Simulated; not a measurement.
# As2H2+ (quartet): correlated methods under varied settings

Aim: run As2H2+ (quartet) at one geometry under a spread of methods and options, and see what each costs and gives.

The runs use an electronic-structure code, Gaussian basis; the settings change from run to run.

31 further runs of the same task are left out: 13 that didn't finish, 18 set aside as unsound or not needed.

## 1. What is computed

The geometry is a PBE0/def2-TZVP stationary point (not a proven minimum) of the parent state, kept for this charge and spin. No spin-orbit coupling is included. The filled d shell of As may be among the frozen orbitals whatever the setting's name suggests; the logs give the count.

4 atoms, charge 1, spin multiplicity 4.

Atoms are counted from 1 here; the program's logs count them from 0.

Bond lengths: As1–As2 2.420 Å, As1–H3 1.525 Å, As1–H4 1.525 Å. Angles: As2–As1–H3 94.1°, As2–As1–H4 94.1°, H3–As1–H4 92.3°.

## 2. CCSD(T) on ROHF/cc-pVDZ

in.yaml reads:

```yaml
crystal:
  periodic: [false, false, false]
  atoms:
    - {symbol: As, position_ang: [-0.046691, 0.000000, 1.191492]}
    - {symbol: As, position_ang: [0.019756, 0.000000, -1.227241]}
    - {symbol: H, position_ang: [1.001081, -1.099608, 1.328645]}
    - {symbol: H, position_ang: [1.001079, 1.099610, 1.328645]}
basis:
  gaussian: {orbitals: cc-pVDZ}
total_charge: 1
magnetization: {spin_polarized: false, initial_magnetization: 3}
correlation: {method: ccsd_t, electrons: outside_noble_gas}
scf: {lower_state_search: off}
```

The run is started by

```sh
$ dft run in.yaml --threads 1 --pin off --events-out ev --progress --plain --max-ram 2393MiB
```

Log (excerpt; [...] marks lines left out):

```text
Functional definition: HF
  name "HF"
  cite "Fock, Z. Phys. 61, 126 (1930) doi:10.1007/BF01340294"
  parent pbe
[...]
744 factors; integrals over basis functions are off by at most 1.2e-3 eV
[...]
mean field -121612.60176361 eV, -4469.1806828307 hartree, gradient 2.7e-6 eV, S^2 3.750000; 0 other end points of the search recorded, 0 dependent functions left out
28 core orbitals not correlated: weight in the atoms' cores, before any rotation towards them, 1.000 or more for the frozen orbitals, at most 0.000 for the correlated occupied ones
reference -121612.60176361 eV, -4469.1806828307 hartree; 7, 4 occupied and 29, 32 virtual orbitals, 744 factors
second order -4.42721691 eV of doubles, -0.11274678 eV of singles
cycle   1  -5.22995788 eV  change   -6.9e-1 eV  update   6.8e-2
[...]
cycle  12  -5.49541930 eV  change    1.4e-6 eV  update   6.1e-6
perturbative correction -0.15218531 eV, -0.0055927070 hartree
Total energy: -121618.24936822 eV, -4469.3882284720 hartree
Checks for a lower state left out: stability, starts, cluster_reference, orbital_swaps, neighbouring_geometries, increment
```

Run time: 6.5 s. Hardware: 1 thread of Intel Xeon at 2.50GHz, shared host.

From the report: correlation -5.6476 eV; T1 0.023; largest double amplitude 0.06.

## 3. CCSD on UHF/STO-3G

in.yaml reads:

```yaml
crystal:
  periodic: [false, false, false]
  atoms:
    - {symbol: As, position_ang: [-0.046691, 0.000000, 1.191492]}
    - {symbol: As, position_ang: [0.019756, 0.000000, -1.227241]}
    - {symbol: H, position_ang: [1.001081, -1.099608, 1.328645]}
    - {symbol: H, position_ang: [1.001079, 1.099610, 1.328645]}
basis:
  gaussian: {orbitals: STO-3G, point_charges: [{charge: 1.00, position_ang: [5.419, -0.305, 0.003]}]}
total_charge: 1
magnetization: {spin_polarized: true, initial_magnetization: 3}
correlation: {method: ccsd, electrons: valence, diis_vectors: 12}
output: {forces: true}
```

Launched as before.

Log (excerpt; [...] marks lines left out):

```text
Functional definition: HF
  name "HF"
  cite "Fock, Z. Phys. 61, 126 (1930) doi:10.1007/BF01340294"
  parent pbe
[...]
381 factors; integrals over basis functions are off by at most 1.3e-5 eV
[...]
mean field -120258.55284424 eV, -4419.4203028509 hartree, gradient 3.5e-6 eV, S^2 3.791998; 3 other end points of the search recorded, 0 dependent functions left out
determinant -120258.55284424 eV, -4419.4203028509 hartree, with singles and doubles -120260.25770465 eV, -4419.4829553155 hartree
determinant -120256.20302699 eV, -4419.3339486598 hartree, with singles and doubles -120258.20299895 eV, -4419.4074462737 hartree
18 core orbitals not correlated: weight in the atoms' cores, before any rotation towards them, 1.000 or more for the frozen orbitals, at most 0.000 for the correlated occupied ones
reference -120258.55284424 eV, -4419.4203028509 hartree; 17, 14 occupied and 3, 6 virtual orbitals, 381 factors
second order -1.08471751 eV of doubles, -0.00000000 eV of singles
cycle   1  -1.70489887 eV  change   -3.8e-5 eV  update   5.9e-4
[...]
cycle  11  -1.70502684 eV  change   -8.0e-7 eV  update   4.4e-7
[...]
Total energy: -120260.25787108 eV, -4419.4829614317 hartree
Atom 0 at    -0.046691     0.000000     1.191492 Å, force     0.876110     0.008980     0.664986 eV/Å
Atom 1 at     0.019756     0.000000    -1.227241 Å, force    -0.419532     0.009064    -1.159793 eV/Å
Atom 2 at     1.001081    -1.099608     1.328645 Å, force    -0.454770     0.236024     0.255117 eV/Å
Atom 3 at     1.001079     1.099610     1.328645 Å, force    -0.450466    -0.228308     0.258709 eV/Å
Dipole moment:     0.037698     0.006212     0.082235 e Å
```

Run time: 9 s. Hardware: 1 thread of Intel Xeon at 2.50GHz, shared host.

From the report: ⟨S²⟩ of the determinant 3.792 (pure quartet: 3.75); correlation -1.7050 eV; T1 0.009; largest double amplitude 0.11.

## 4. CASCI(9,6)/STO-3G

in.yaml reads:

```yaml
crystal:
  periodic: [false, false, false]
  atoms:
    - {symbol: As, position_ang: [-0.046691, 0.000000, 1.191492]}
    - {symbol: As, position_ang: [0.019756, 0.000000, -1.227241]}
    - {symbol: H, position_ang: [1.001081, -1.099608, 1.328645]}
    - {symbol: H, position_ang: [1.001079, 1.099610, 1.328645]}
basis:
  gaussian: {orbitals: STO-3G}
total_charge: 1
magnetization: {spin_polarized: false, initial_magnetization: 3}
correlation: {active_space: {window: {electrons: 9, orbitals: 6}, fixed_orbitals: true}}
output: {forces: true}
```

The command is unchanged.

Log (excerpt; [...] marks lines left out):

```text
Functional definition: HF
  name "HF"
  cite "Fock, Z. Phys. 61, 126 (1930) doi:10.1007/BF01340294"
  parent pbe
[...]
381 factors; integrals over basis functions are off by at most 1.3e-5 eV
[...]
mean field -120260.98594735 eV, -4419.5097177413 hartree, gradient 3.3e-6 eV, S^2 3.750000; 2 other end points of the search recorded, 0 dependent functions left out
reference -120260.98594735 eV, -4419.5097177413 hartree; 35, 32 occupied and 3, 6 virtual orbitals, 381 factors
state -120260.99197829 eV, -4419.5099393742 hartree
[...]
Total energy: -120260.99197829 eV, -4419.5099393742 hartree
Atom 0 at    -0.046691     0.000000     1.191492 Å, force     2.711411     0.000003     0.377209 eV/Å
Atom 1 at     0.019756     0.000000    -1.227241 Å, force    -0.390762    -0.000000    -1.041546 eV/Å
Atom 2 at     1.001081    -1.099608     1.328645 Å, force    -1.160325     0.768662     0.332168 eV/Å
Atom 3 at     1.001079     1.099610     1.328645 Å, force    -1.160324    -0.768664     0.332169 eV/Å
Dipole moment:     0.120925     0.000000     0.153679 e Å
```

It took 5.5 s on 1 thread of Intel Xeon at 2.50GHz, shared host.

From the report: 12 determinants; active occupations 2.00, 2.00, 2.00, 1.00, 1.00, 1.00.

## 5. BCCD on UHF/cc-pVDZ

in.yaml reads:

```yaml
crystal:
  periodic: [false, false, false]
  atoms:
    - {symbol: As, position_ang: [-0.046691, 0.000000, 1.191492]}
    - {symbol: As, position_ang: [0.019756, 0.000000, -1.227241]}
    - {symbol: H, position_ang: [1.001081, -1.099608, 1.328645]}
    - {symbol: H, position_ang: [1.001079, 1.099610, 1.328645]}
basis:
  gaussian: {orbitals: cc-pVDZ}
total_charge: 1
magnetization: {spin_polarized: true, initial_magnetization: 3}
correlation: {method: bccd, electrons: outside_noble_gas, diis_vectors: 4}
accuracy: high
```

The command is unchanged.

Log (excerpt; [...] marks lines left out):

```text
Functional definition: HF
  name "HF"
  cite "Fock, Z. Phys. 61, 126 (1930) doi:10.1007/BF01340294"
  parent pbe
[...]
1332 factors; integrals over basis functions are off by at most 4.5e-9 eV
[...]
mean field -121612.84543043 eV, -4469.1896374210 hartree, gradient 2.3e-8 eV, S^2 3.796276; 3 other end points of the search recorded, 0 dependent functions left out
determinant -121612.84543043 eV, -4469.1896374210 hartree, with singles and doubles -121618.11743063 eV, -4469.3833798547 hartree
determinant -121610.86638823 eV, -4469.1169089615 hartree, with singles and doubles -121616.29520208 eV, -4469.3164141906 hartree
28 core orbitals not correlated: weight in the atoms' cores, before any rotation towards them, 1.000 or more for the frozen orbitals, at most 0.000 for the correlated occupied ones
reference -121612.84543043 eV, -4469.1896374210 hartree; 7, 4 occupied and 29, 32 virtual orbitals, 1332 factors
second order -4.27341193 eV of doubles, -0.00000000 eV of singles
cycle   1  -5.26638857 eV  change    5.6e-3 eV  update   3.6e-3
[...]
cycle  25  -5.26557154 eV  change  -6.9e-11 eV  update   1.3e-9
Total energy: -121618.11100197 eV, -4469.3831436059 hartree
```

It took 31 s on 1 thread of Intel Xeon at 2.50GHz, shared host.

From the report: ⟨S²⟩ of the determinant 3.796 (pure quartet: 3.75); correlation -5.2656 eV; largest double amplitude 0.06.

## 6. CISD/6-31G*

in.yaml reads:

```yaml
crystal:
  periodic: [false, false, false]
  atoms:
    - {symbol: As, position_ang: [-0.046691, 0.000000, 1.191492]}
    - {symbol: As, position_ang: [0.019756, 0.000000, -1.227241]}
    - {symbol: H, position_ang: [1.001081, -1.099608, 1.328645]}
    - {symbol: H, position_ang: [1.001079, 1.099610, 1.328645]}
basis:
  gaussian: {orbitals: "6-31G*"}
total_charge: 1
magnetization: {spin_polarized: false, initial_magnetization: 3}
hamiltonian: {pseudopotentials: {relativity: scalar}}
correlation: {active_space: {ras: {orbitals: [4, 3, 39], electrons: 11, max_holes: 2, max_particles: 2}, fixed_orbitals: true}}
scf: {lower_state_search: off}
```

The command is unchanged.

Log:

```text
Functional definition: HF
  name "HF"
  cite "Fock, Z. Phys. 61, 126 (1930) doi:10.1007/BF01340294"
  parent pbe
  exchange = exact_x
  correlation = 0
these checks for a lower state are left out or cut short: stability, starts, cluster_reference, orbital_swaps, neighbouring_geometries, increment
726 factors; integrals over basis functions are off by at most 1.1e-3 eV
mean field evaluation 1: about -122672.9198 eV, gradient 1.4e1 eV
mean field evaluation 2: about -122672.9383 eV, gradient 1.4e1 eV
mean field evaluation 4: about -122673.6587 eV, gradient 1.6e0 eV
mean field evaluation 8: about -122673.6737 eV, gradient 7.2e-2 eV
mean field -122673.67381321 eV, -4508.1743614329 hartree, gradient 3.5e-6 eV, S^2 3.750000; 0 other end points of the search recorded, 0 dependent functions left out
reference -122673.67381321 eV, -4508.1743614329 hartree; 35, 32 occupied and 39, 42 virtual orbitals, 726 factors
state -122678.42288769 eV, -4508.3488867011 hartree
Total energy: -122678.42288769 eV, -4508.3488867011 hartree
Relativity: scalar
Checks for a lower state left out: stability, starts, cluster_reference, orbital_swaps, neighbouring_geometries, increment
```

It took 35 s on 1 thread of Intel Xeon at 2.50GHz, shared host.

From the report: 163,232 determinants.

## 7. CCSDT/cc-pVDZ

in.yaml reads:

```yaml
crystal:
  periodic: [false, false, false]
  atoms:
    - {symbol: As, position_ang: [-0.046691, 0.000000, 1.191492]}
    - {symbol: As, position_ang: [0.019756, 0.000000, -1.227241]}
    - {symbol: H, position_ang: [1.001081, -1.099608, 1.328645]}
    - {symbol: H, position_ang: [1.001079, 1.099610, 1.328645]}
basis:
  gaussian: {orbitals: cc-pVDZ}
total_charge: 1
magnetization: {spin_polarized: false, initial_magnetization: 3}
hamiltonian: {xc: {name: B3LYP}}
correlation: {method: ccsdt, electrons: outside_noble_gas, diis_vectors: 2}
accuracy: high
```

Launched as before.

Log (excerpt; [...] marks lines left out):

```text
Functional definition: B3LYP
  name "B3LYP"
  cite "Stephens, Devlin, Chabalowski & Frisch, J. Phys. Chem. 98, 11623 (1994) doi:10.1021/j100096a001"
  cite "Becke, Phys. Rev. A 38, 3098 (1988) doi:10.1103/PhysRevA.38.3098"
  cite "Lee, Yang & Parr, Phys. Rev. B 37, 785 (1988) doi:10.1103/PhysRevB.37.785"
  cite "Vosko, Wilk & Nusair, Can. J. Phys. 58, 1200 (1980) doi:10.1139/p80-159"
[...]
1332 factors; integrals over basis functions are off by at most 4.5e-9 eV
[...]
mean field -121705.45350075 eV, -4472.5929212334 hartree, gradient 7.0e-8 eV, S^2 3.750000; 0 other end points of the search recorded, 0 dependent functions left out
[...]
28 core orbitals not correlated: weight in the atoms' cores, before any rotation towards them, 1.000 or more for the frozen orbitals, at most 0.000 for the correlated occupied ones
reference -121612.07116752 eV, -4469.1611837837 hartree; 7, 4 occupied and 29, 32 virtual orbitals, 1332 factors
second order -4.58720585 eV of doubles, -0.31217211 eV of singles
cycle   1  -5.48751245 eV  change   -5.9e-1 eV  update   7.3e-2
[...]
cycle  47  -5.91348092 eV  change  -4.9e-10 eV  update   1.3e-9
Total energy: -121617.98464843 eV, -4469.3785001992 hartree
```

Wall time 75 s (1 thread of Intel Xeon at 2.50GHz, shared host).

From the report: correlation -5.9135 eV; T1 0.026; largest double amplitude 0.07. The orbitals are Kohn-Sham ones, so correlation energy and T1 don't compare with those on Hartree-Fock orbitals.

## 8. All runs side by side

Where basis and cores are those of an earlier UCCSDT(Q)/cc-pVDZ run (-121618.3009 eV), and the state is the same kind, the miss against it is given.

| level | correlated | functions | energy (eV) | from UCCSDT(Q) (meV) | time |
| --- | --- | --- | --- | --- | --- |
| CCSD(T) on ROHF/cc-pVDZ | outside noble gas | 64 | -121618.2494 | 51.6 | 6.5 s |
| CCSD on UHF/STO-3G (beside a point charge) | valence | 38 | -120260.2579 |  | 9 s |
| CASCI(9,6)/STO-3G |  | 38 | -120260.9920 |  | 5.5 s |
| BCCD on UHF/cc-pVDZ | outside noble gas | 64 | -121618.1110 | 189.9 | 31 s |
| CISD/6-31G* (relativity set) | outside noble gas | 74 | -122678.4229 |  | 35 s |
| CCSDT/cc-pVDZ (on B3LYP orbitals) | outside noble gas | 64 | -121617.9846 | 316.3 | 75 s |

## 9. Summary of results

| quantity | value |
| --- | --- |
| runs | 6 |
| quickest | CASCI(9,6)/STO-3G, 5.5 s |
| slowest | CCSDT/cc-pVDZ (on B3LYP orbitals), 75 s |

What this shows: Total energies in different bases, with other cores or another treatment of relativity can't be set against each other. CCSDT/cc-pVDZ (on B3LYP orbitals) took 14 times as long as CASCI(9,6)/STO-3G; the jobs differ in more than the method. Among the correlated runs with a miss given, it spans +52 to +316 meV. Cores frozen from Kohn-Sham orbitals shift the total energy.
